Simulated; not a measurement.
**Ionisation energy and size from Tb⁺ to Lu⁺**

Aim: how ionisation energy and size change along these elements, and how far this level of theory lands from NIST. Each species and its ion are run in their NIST ground configurations.

Program: a radial shooting solver on a logarithmic mesh, Libxc functionals. Level of theory: scalar-relativistic Kohn-Sham, LDA (Slater exchange, Perdew-Wang correlation), spin-polarised, spherical densities, finite nucleus; open shells are filled with parallel spins first. These are calculated values, not measurements, unless marked.

**1. What is computed**

* species: Tb⁺, Dy⁺, Ho⁺, Er⁺, Tm⁺, Yb⁺, Lu⁺
* runs: 14, each species and its next ion

**2. Tb⁺, [Xe] 4f9 6s1**

The run's settings:

```text
Z 65
configuration [Xe] 4f9 6s1
relativity scalar-relativistic
functional lda,pw
spin polarised
nucleus finite rms 5.06 fm
c 137.035999084
```

**3. Tb²⁺, [Xe] 4f9**

Settings, as their differences from step 2:

```diff
@@ -1,3 +1,3 @@
 Z 65
-configuration [Xe] 4f9 6s1
+configuration [Xe] 4f9
 relativity scalar-relativistic
```

**4. Dy⁺, [Xe] 4f10 6s1**

The run's settings:

```text
Z 66
configuration [Xe] 4f10 6s1
relativity scalar-relativistic
functional lda,pw
spin polarised
nucleus finite rms 5.2218 fm
c 137.035999084
```

**5. Dy²⁺, [Xe] 4f10**

Settings, as their differences from step 4:

```diff
@@ -1,3 +1,3 @@
 Z 66
-configuration [Xe] 4f10 6s1
+configuration [Xe] 4f10
 relativity scalar-relativistic
```

**6. Ho⁺, [Xe] 4f11 6s1**

The run's settings:

```text
Z 67
configuration [Xe] 4f11 6s1
relativity scalar-relativistic
functional lda,pw
spin polarised
nucleus finite rms 5.2022 fm
c 137.035999084
```

**7. Ho²⁺, [Xe] 4f11**

Settings, as their differences from step 6:

```diff
@@ -1,3 +1,3 @@
 Z 67
-configuration [Xe] 4f11 6s1
+configuration [Xe] 4f11
 relativity scalar-relativistic
```

**8. Er⁺, [Xe] 4f12 6s1**

The run's settings:

```text
Z 68
configuration [Xe] 4f12 6s1
relativity scalar-relativistic
functional lda,pw
spin polarised
nucleus finite rms 5.2516 fm
c 137.035999084
```

**9. Er²⁺, [Xe] 4f12**

Settings, as their differences from step 8:

```diff
@@ -1,3 +1,3 @@
 Z 68
-configuration [Xe] 4f12 6s1
+configuration [Xe] 4f12
 relativity scalar-relativistic
```

**10. Tm⁺, [Xe] 4f13 6s1**

The run's settings:

```text
Z 69
configuration [Xe] 4f13 6s1
relativity scalar-relativistic
functional lda,pw
spin polarised
nucleus finite rms 5.2256 fm
c 137.035999084
```

**11. Tm²⁺, [Xe] 4f13**

Settings, as their differences from step 10:

```diff
@@ -1,3 +1,3 @@
 Z 69
-configuration [Xe] 4f13 6s1
+configuration [Xe] 4f13
 relativity scalar-relativistic
```

**12. Yb⁺, [Xe] 4f14 6s1**

The run's settings:

```text
Z 70
configuration [Xe] 4f14 6s1
relativity scalar-relativistic
functional lda,pw
spin polarised
nucleus finite rms 5.3108 fm
c 137.035999084
```

**13. Yb²⁺, [Xe] 4f14**

Settings, as their differences from step 12:

```diff
@@ -1,3 +1,3 @@
 Z 70
-configuration [Xe] 4f14 6s1
+configuration [Xe] 4f14
 relativity scalar-relativistic
```

**14. Lu⁺, [Xe] 4f14 6s2**

The run's settings:

```text
Z 71
configuration [Xe] 4f14 6s2
relativity scalar-relativistic
functional lda,pw
spin polarised
nucleus finite rms 5.37 fm
c 137.035999084
```

**15. Lu²⁺, [Xe] 4f14 6s1**

Settings, as their differences from step 14:

```diff
@@ -1,3 +1,3 @@
 Z 71
-configuration [Xe] 4f14 6s2
+configuration [Xe] 4f14 6s1
 relativity scalar-relativistic
```

What does the calculation give? Wanted: for each run, species; configuration; Δ-SCF; NIST; −ε(HOMO); its level; widest level; its <r>.

**Answer**, as computed:

| species | configuration | Δ-SCF (eV) | NIST (eV) | −ε(HOMO) (eV) | its level | widest level | its <r> (bohr) |
| --- | --- | --- | --- | --- | --- | --- | --- |
| Tb⁺ | [Xe] 4f9 6s1 | 11.989 | 11.51 (semi-emp.) | 7.501 | 4f | 6s | 3.68 |
| Dy⁺ | [Xe] 4f10 6s1 | 12.121 | 11.65 (semi-emp.) | 8.135 | 4f | 6s | 3.64 |
| Ho⁺ | [Xe] 4f11 6s1 | 12.251 | 11.78 (semi-emp.) | 8.692 | 4f | 6s | 3.60 |
| Er⁺ | [Xe] 4f12 6s1 | 12.382 | 11.92 (semi-emp.) | 9.184 | 4f | 6s | 3.56 |
| Tm⁺ | [Xe] 4f13 6s1 | 12.515 | 12.07 (semi-emp.) | 9.618 | 4f | 6s | 3.52 |
| Yb⁺ | [Xe] 4f14 6s1 | 12.650 | 12.179 (exp.) | 9.862 | 6s | 6s | 3.48 |
| Lu⁺ | [Xe] 4f14 6s2 | 14.328 | 14.13 (semi-emp.) | 11.286 | 6s | 6s | 3.24 |

Reference values: NIST Atomic Spectra Database (exp. measured, semi-emp. semi-empirical, theory a theoretical value adopted there). By these runs, which need not match the measured order, Lu⁺ holds its electron most tightly (14.328 eV) and Tb⁺ least (11.989 eV); the widest outer orbital is the 6s of Tb⁺. The Δ-SCF values miss the measured or semi-empirical entries by +3.6 % in the signed mean; the largest miss is +4.1 % (Tb⁺). For Tb⁺, Dy⁺, Ho⁺, Er⁺, Tm⁺ the highest level isn't the widest one, so −ε(HOMO) and <r> belong to different orbitals, and Δ-SCF follows the ion's typed configuration. Open shells are spherical and high-spin; term and fine-structure splittings are not resolved. Spin-orbit splitting is averaged out at the scalar-relativistic level.

**Sources of the measured values.**

NIST Atomic Spectra Database reports: ionisation energy of Yb⁺ 12.1792 eV.

Cost: 14 timed runs behind this took 0.18 to 0.23 s of wall time each (median 0.21 s), on one thread (processor not recorded).
